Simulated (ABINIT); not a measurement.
The system is IrRu.

```xyz
2
Lattice="2.7249 0.0000 0.0000 -1.3625 2.3598 0.0000 0.0000 0.0000 4.3307" Properties=species:S:1:pos:R:3 pbc="T T T"
Ir    0.0000    0.0000    2.1653
Ru    1.3625    0.7866    0.0000
```

The cell comes from a database or a generator and needn't be the stable form of this composition.

| Property | Result |
| --- | --- |
| Program | ABINIT 10.8.3 (patched build) |
| Task | single point |
| Functional | PBEsol |
| Potentials or basis | JTH PAW PBE v2.0 |
| Cutoff | 435 eV |
| k mesh | 11 × 11 × 6 |
| Occupations | fermi-dirac, width 0.05 eV |
| Spin | no spin polarisation |

On this cell: pressure -5.5 GPa; largest force under 0.003 eV/Å; band gap on the k mesh none (metal or under the smearing width).

The same run follows on a disturbed copy (atoms moved at random, drawn with an rms of 0.05 Å):

```
Ir Ru
1.0
     2.72491    0.00000    0.00000
    -1.36246    2.35984    0.00000
     0.00000    0.00000    4.33070
Ir Ru
1 1
Cartesian
  0.0071 -0.0023 2.1344
  1.3331 0.7414 -0.0248
```

Q: What changes?

A: The energy (extrapolated to zero smearing) moves by +6.0 meV/atom; pressure -5.4 GPa; largest force 0.402 eV/Å; band gap on the k mesh none (metal or under the smearing width).

Forces in eV/Å, atoms in the order of the input:
```
Ir  -0.247 -0.306  0.082
Ru   0.247  0.306 -0.082
```

Stress tensor (GPa, compression positive):
```
-4.54  0.46 -0.03
 0.46 -5.50 -0.07
-0.03 -0.07 -6.25
```

Caveats: the PAW data sets were made with another functional, which shifts forces and pressure a little.

Cost: of two timed runs behind this (PBEsol single point; inputs of 2 atoms), the shorter took 30 s of wall time and the longer 2.3 min, on one thread of Arm Neoverse V2. Launch command: `abinit run.abi > log 2>&1`. The hosts were shared, so the times are rough.
